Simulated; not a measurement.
# In2SnTe2: a closer look at a trial structure, part 3 of 3

The task, for In2SnTe2: see whether it has a gap, which orbitals make up the states near it and how charge is shared, tighten the relaxation and test it by its phonons.

DFT PBE, scalar-relativistic, plane waves, PAW.

## (5) Phonons on a q mesh

Input file input.yaml:

```yaml
crystal:
  lattice:
    - [4.4512914265, 0.0, 0.0]
    - [-2.2256457133, 3.854931455, 0.0]
    - [0.0, 0.0, 9.8229854603]
  atoms:
    - { symbol: In, position: [0.6666666667, 0.3333333333, 0.6175921694] }
    - { symbol: In, position: [0.3333333333, 0.6666666667, 0.3824078306] }
    - { symbol: Sn, position: [0.0, 0.0, 0.0] }
    - { symbol: Te, position: [0.6666666667, 0.3333333333, 0.1918233135] }
    - { symbol: Te, position: [0.3333333333, 0.6666666667, 0.8081766865] }
basis:
  ecutwfc: 420
kpoints:
  mp_grid: { grid: [12, 12, 4] }
hamiltonian:
  xc: pbe
scf:
  occupations: { method: fermi_dirac, width: 0.15 }
output:
  eigenvalues: true
phonons:
  method: dfpt
  eigenvectors: true
  qmesh: [2, 2, 1]
  temperatures: { t_max: 1000, t_step: 100 }
  qpath:
    path:
      - [[0.0, 0.0, 0.0], [0.5, 0.0, 0.0], [0.33333333, 0.33333333, 0.0], [0.0, 0.0, 0.0], [0.0, 0.0, 0.5], [0.5, 0.0, 0.5], [0.33333333, 0.33333333, 0.5], [0.0, 0.0, 0.5]]
      - [[0.5, 0.0, 0.5], [0.5, 0.0, 0.0]]
      - [[0.33333333, 0.33333333, 0.5], [0.33333333, 0.33333333, 0.0]]
    npoints: 8
```

On the command line:

```bash
dft run input.yaml --threads 1 --pin off --max-ram 2560MiB --backend cpu --events-out ev --progress --plain --runs-dir out
```

What it wrote:

```text
Warning: RAYON_NUM_THREADS=1 ignored (pool sized by the plan → 1); use --threads N
band count auto-derived: 45 (N_el = 72.0; filled up to band 36; 44 by the electrons, moments and atoms)
Engine: dft, x86_64-unknown-linux-gnu
Pseudopotentials: kind: paw
Pseudopotential: In, paw, valence charge 13, recommended cutoff 420 eV (normal), In.paw
Pseudopotential: Sn, paw, valence charge 14, recommended cutoff 420 eV (normal), Sn.paw
Pseudopotential: Te, paw, valence charge 16, recommended cutoff 420 eV (normal), Te.paw
Functional definition: PBE
  parameter kappa = 0.804
  parameter beta = 0.06672455060314922
  exchange = pbe_x(kappa = kappa, mu = beta*pi^2/3)
  correlation = pbe_c(beta = beta)
Crystal: 5 atoms, lattice volume = 168.557 Å³
Basis set: ecut = 420 eV, 3315 PW (Γ), exchange–correlation on 60×60×144 points (8 copies of the dense FFT grid, shifted against one another)
Bands: 45, of which v1, the nominal top of the filled ones, is band 36 counted from 1 (35 counted from 0)
Symmetry: 12 space group operations
k-points: 69 of 576
Non-local potential: In, projectors of the file, l = 0: 2, l = 1: 2, l = 2: 2, l = 3: 2
Non-local potential: Sn, projectors of the file, l = 0: 2, l = 1: 2, l = 2: 2, l = 3: 2
Non-local potential: Te, projectors of the file, l = 0: 2, l = 1: 2, l = 2: 2, l = 3: 2
PAW form: soft (Blöchl's): semilocal exchange-correlation on the pseudo side does not see the compensation charge
PAW one-centre angular grid: In, 590 points (default); XC on 64 Gauss nodes
PAW one-centre angular grid: Sn, 590 points (default); XC on 64 Gauss nodes
PAW one-centre angular grid: Te, 590 points (default); XC on 64 Gauss nodes
Initial density: superposition of atomic densities (neutral atoms: chi_scale 0, normalization atom), corrected by the library's trained network
Initial wavefunctions: pseudopotential atomic-orbital guess
Functional: x = pbe(κ = 0.804, μ = 0.2195149727645171), c = pbe(β = 0.06672455060314922)
SCF iter   1: F=—  HF=-31180.944631 eV  |F-HF|=—  |Δ(HF+E_count)|=         —  Δρ=1.17e-3  dr2=2.18e-3  ethr=1.77e-3  ⟨swp⟩=8.4  Hψ=13322  notcnv=0
preconditioner: auto → LDOS  [metal: Δε(μ)=0.102 eV  Ē_g=12.490 eV  σ=0.150 eV  W_gap=0.17  n_scr=36 (ndim 8)  ℏωp=18.5 eV  f_vac=0.028  D(μ)=1.17/eV (n_scr^D=2)  β→1.0]
SCF iter   2: F=—  HF=-31180.942567 eV  |F-HF|=—  |Δ(HF+E_count)|=   2.06e-3  Δρ=9.32e-4  dr2=1.56e-3  ethr=3.03e-6  ⟨swp⟩=2.9  Hψ=6262  notcnv=0
SCF iter   3: F=—  HF=-31180.941907 eV  |F-HF|=—  |Δ(HF+E_count)|=   6.59e-4  Δρ=1.90e-4  dr2=1.08e-4  ethr=2.17e-6  ⟨swp⟩=2.0  Hψ=5593  notcnv=0
SCF iter   4: F=—  HF=-31180.941920 eV  |F-HF|=—  |Δ(HF+E_count)|=   1.22e-5  Δρ=1.18e-4  dr2=2.73e-5  ethr=1.50e-7  ⟨swp⟩=2.0  Hψ=5601  notcnv=0
SCF iter   5: F=—  HF=-31180.941908 eV  |F-HF|=—  |Δ(HF+E_count)|=   1.18e-5  Δρ=2.64e-5  dr2=1.39e-6  ethr=3.79e-8  ⟨swp⟩=2.0  Hψ=5590  notcnv=0
SCF iter   6: F=—  HF=-31180.941907 eV  |F-HF|=—  |Δ(HF+E_count)|=   9.38e-7  Δρ=7.27e-6  dr2=1.25e-7  ethr=1.94e-9  ⟨swp⟩=2.0  Hψ=5694  notcnv=0
SCF iter   7: F=—  HF=-31180.941907 eV  |F-HF|=—  |Δ(HF+E_count)|=   2.80e-8  Δρ=3.64e-6  dr2=6.81e-8  ethr=1.73e-10  ⟨swp⟩=2.0  Hψ=5649  notcnv=0
SCF iter   8: F=—  HF=-31180.941907 eV  |F-HF|=—  |Δ(HF+E_count)|=   4.45e-9  Δρ=1.29e-6  dr2=2.47e-9  ethr=9.46e-11  ⟨swp⟩=2.9  Hψ=4744  notcnv=0
SCF iter   9: F=—  HF=-31180.941907 eV  |F-HF|=—  |Δ(HF+E_count)|=   1.57e-9  Δρ=4.17e-7  dr2=3.30e-10  ethr=3.43e-12  ⟨swp⟩=2.0  Hψ=4988  notcnv=0
SCF iter  10: F=—  HF=-31180.941907 eV  |F-HF|=—  |Δ(HF+E_count)|=  3.64e-11  Δρ=7.48e-8  dr2=1.01e-11  ethr=1.00e-12  ⟨swp⟩=5.2  Hψ=15490  notcnv=0
SCF iter  11: F=-31180.941907 eV  HF=-31180.941907 eV  |F-HF|=3.64e-12  |Δ(HF+E_count)|=  1.46e-11  Δρ=1.47e-8  dr2=3.82e-13  ethr=1.00e-12  ⟨swp⟩=6.0  Hψ=12797  notcnv=0
SCF 1 converged in 11 iterations: F = -31180.941907 eV  dr2 = 3.82e-13
phonons: the bands overlap, so this run is a metal and interpolates without the dipole-dipole term. If the crystal is really an insulator or semiconductor, its LO-TO splitting is missing
NSCF: frozen V_eff on 69 k-points
NSCF: frozen V_eff on 164 k-points
DFPT response loops at q = (0, 0, 0) (fractional): preconditioner auto → Kerker (q_TF=auto, 2.368 Å⁻¹) (partly filled bands, converged f_vac=0.029); β = 1.00, the filter's whole step (`scf.mixing.beta` (0.50) is not read by the response loops under this deck's `scf.mixing.preconditioner`; to damp them name `kerker` or `kerker_dos`, under which they read `scf.mixing.beta`, and type it under 1.00, their step now; both keys bind the ground state too); Broyden in place of MSR1
the response loops of the zone centre start from zero, take more passes and end by a threshold: the memory limit or budget leaves too little room for the subspace of the ground state's own states beside the solves, or none could be made (phonons.method)
NSCF: frozen V_eff on 328 k-points
DFPT response loops at q = (0, -0.5, 0) (fractional): mixed as the last ones told, above
phonons.qmesh, q = [0.0000, -0.5000, 0.0000]: its response loops start from zero, take more passes and end by a threshold: the memory limit or budget leaves too little room for the subspace of the ground state's own states beside the solves, or none could be made (phonons.method)
```

It took 40 min on 1 thread of Intel Xeon 6975P-C (Granite Rapids), shared host.

The run hit its time limit, so its numbers aren't used.

## (6) Zone-centre modes

input.yaml, as its differences from that of step 5:

```diff
@@ -24,9 +24 @@
   eigenvectors: true
-  qmesh: [2, 2, 1]
-  temperatures: { t_max: 1000, t_step: 100 }
-  qpath:
-    path:
-      - [[0.0, 0.0, 0.0], [0.5, 0.0, 0.0], [0.33333333, 0.33333333, 0.0], [0.0, 0.0, 0.0], [0.0, 0.0, 0.5], [0.5, 0.0, 0.5], [0.33333333, 0.33333333, 0.5], [0.0, 0.0, 0.5]]
-      - [[0.5, 0.0, 0.5], [0.5, 0.0, 0.0]]
-      - [[0.33333333, 0.33333333, 0.5], [0.33333333, 0.33333333, 0.0]]
-    npoints: 8
```

On the command line:

```bash
dft run input.yaml --threads 1 --pin off --max-ram 2560MiB --backend cpu --events-out ev --progress --plain --runs-dir out
```

What it wrote:

```text
Warning: RAYON_NUM_THREADS=1 ignored (pool sized by the plan → 1); use --threads N
band count auto-derived: 45 (N_el = 72.0; filled up to band 36; 44 by the electrons, moments and atoms)
Engine: dft, x86_64-unknown-linux-gnu
Pseudopotentials: kind: paw
Pseudopotential: In, paw, valence charge 13, recommended cutoff 420 eV (normal), In.paw
Pseudopotential: Sn, paw, valence charge 14, recommended cutoff 420 eV (normal), Sn.paw
Pseudopotential: Te, paw, valence charge 16, recommended cutoff 420 eV (normal), Te.paw
Functional definition: PBE
  parameter kappa = 0.804
  parameter beta = 0.06672455060314922
  exchange = pbe_x(kappa = kappa, mu = beta*pi^2/3)
  correlation = pbe_c(beta = beta)
Crystal: 5 atoms, lattice volume = 168.557 Å³
Basis set: ecut = 420 eV, 3315 PW (Γ), exchange–correlation on 60×60×144 points (8 copies of the dense FFT grid, shifted against one another)
Bands: 45, of which v1, the nominal top of the filled ones, is band 36 counted from 1 (35 counted from 0)
Symmetry: 12 space group operations
k-points: 164 of 576 (irreducible under 2 space group operations, time reversal used)
Non-local potential: In, projectors of the file, l = 0: 2, l = 1: 2, l = 2: 2, l = 3: 2
Non-local potential: Sn, projectors of the file, l = 0: 2, l = 1: 2, l = 2: 2, l = 3: 2
Non-local potential: Te, projectors of the file, l = 0: 2, l = 1: 2, l = 2: 2, l = 3: 2
PAW form: soft (Blöchl's): semilocal exchange-correlation on the pseudo side does not see the compensation charge
PAW one-centre angular grid: In, 590 points (default); XC on 64 Gauss nodes
PAW one-centre angular grid: Sn, 590 points (default); XC on 64 Gauss nodes
PAW one-centre angular grid: Te, 590 points (default); XC on 64 Gauss nodes
Initial density: superposition of atomic densities (neutral atoms: chi_scale 0, normalization atom), corrected by the library's trained network
Initial wavefunctions: pseudopotential atomic-orbital guess
Functional: x = pbe(κ = 0.804, μ = 0.2195149727645171), c = pbe(β = 0.06672455060314922)
SCF iter   1: F=—  HF=-31180.944608 eV  |F-HF|=—  |Δ(HF+E_count)|=         —  Δρ=1.17e-3  dr2=2.19e-3  ethr=1.77e-3  ⟨swp⟩=8.4  Hψ=31673  notcnv=0
preconditioner: auto → LDOS  [metal: Δε(μ)=0.102 eV  Ē_g=12.490 eV  σ=0.150 eV  W_gap=0.17  n_scr=36 (ndim 8)  ℏωp=18.5 eV  f_vac=0.028  D(μ)=1.17/eV (n_scr^D=2)  β→1.0]
SCF iter   2: F=—  HF=-31180.942567 eV  |F-HF|=—  |Δ(HF+E_count)|=   2.04e-3  Δρ=9.32e-4  dr2=1.56e-3  ethr=3.05e-6  ⟨swp⟩=2.9  Hψ=14894  notcnv=0
SCF iter   3: F=—  HF=-31180.941907 eV  |F-HF|=—  |Δ(HF+E_count)|=   6.60e-4  Δρ=1.90e-4  dr2=1.09e-4  ethr=2.17e-6  ⟨swp⟩=2.0  Hψ=13295  notcnv=0
SCF iter   4: F=—  HF=-31180.941918 eV  |F-HF|=—  |Δ(HF+E_count)|=   1.15e-5  Δρ=1.18e-4  dr2=2.72e-5  ethr=1.51e-7  ⟨swp⟩=2.0  Hψ=13313  notcnv=0
SCF iter   5: F=—  HF=-31180.941907 eV  |F-HF|=—  |Δ(HF+E_count)|=   1.15e-5  Δρ=2.65e-5  dr2=1.40e-6  ethr=3.78e-8  ⟨swp⟩=2.0  Hψ=13286  notcnv=0
SCF iter   6: F=—  HF=-31180.941907 eV  |F-HF|=—  |Δ(HF+E_count)|=   4.82e-8  Δρ=7.29e-6  dr2=1.26e-7  ethr=1.95e-9  ⟨swp⟩=2.0  Hψ=13544  notcnv=0
SCF iter   7: F=—  HF=-31180.941907 eV  |F-HF|=—  |Δ(HF+E_count)|=   2.71e-8  Δρ=3.65e-6  dr2=6.76e-8  ethr=1.75e-10  ⟨swp⟩=2.0  Hψ=13425  notcnv=0
SCF iter   8: F=—  HF=-31180.941907 eV  |F-HF|=—  |Δ(HF+E_count)|=   4.30e-9  Δρ=1.28e-6  dr2=2.44e-9  ethr=9.39e-11  ⟨swp⟩=2.8  Hψ=11226  notcnv=0
SCF iter   9: F=—  HF=-31180.941907 eV  |F-HF|=—  |Δ(HF+E_count)|=   1.56e-9  Δρ=4.21e-7  dr2=3.33e-10  ethr=3.39e-12  ⟨swp⟩=2.0  Hψ=11867  notcnv=0
SCF iter  10: F=—  HF=-31180.941907 eV  |F-HF|=—  |Δ(HF+E_count)|=  2.91e-11  Δρ=7.46e-8  dr2=1.00e-11  ethr=1.00e-12  ⟨swp⟩=5.2  Hψ=36765  notcnv=0
SCF iter  11: F=-31180.941907 eV  HF=-31180.941907 eV  |F-HF|=3.64e-12  |Δ(HF+E_count)|=  7.28e-12  Δρ=1.46e-8  dr2=3.74e-13  ethr=1.00e-12  ⟨swp⟩=6.0  Hψ=30390  notcnv=0
SCF 1 converged in 11 iterations: F = -31180.941907 eV  dr2 = 3.74e-13
DFPT response loops at Γ: preconditioner auto → Kerker (q_TF=auto, 2.368 Å⁻¹) (partly filled bands, converged f_vac=0.029); β = 1.00, the filter's whole step (`scf.mixing.beta` (0.50) is not read by the response loops under this deck's `scf.mixing.preconditioner`; to damp them name `kerker` or `kerker_dos`, under which they read `scf.mixing.beta`, and type it under 1.00, their step now; both keys bind the ground state too); Broyden in place of MSR1
the response loops of the zone centre start from zero, take more passes and end by a threshold: the memory limit or budget leaves too little room for the subspace of the ground state's own states beside the solves, or none could be made (phonons.method)
```

It took 13 min on 1 thread of Intel Xeon 6975P-C (Granite Rapids), shared host.

The run hit its time limit, so its numbers aren't used.

## (7) Results

What follows sums up all 3 parts.

```
                 quantity                           value
                      gap                    none (metal)
states at the Fermi level            0.41 per eV per cell
            Bader charges  In +0.36, Sn +0.66, Te -0.69 e
```

In words: Bands cross the Fermi level: a metal at this level of theory. Of the projected weight within 0.25 eV of the Fermi level, the largest part is In 5p (36 %) and Te 5p (26 %). Bader charges reach 0.7 e, so charge transfer in this metal is moderate. These runs have no spin-orbit coupling; with Te it would split and shift bands.
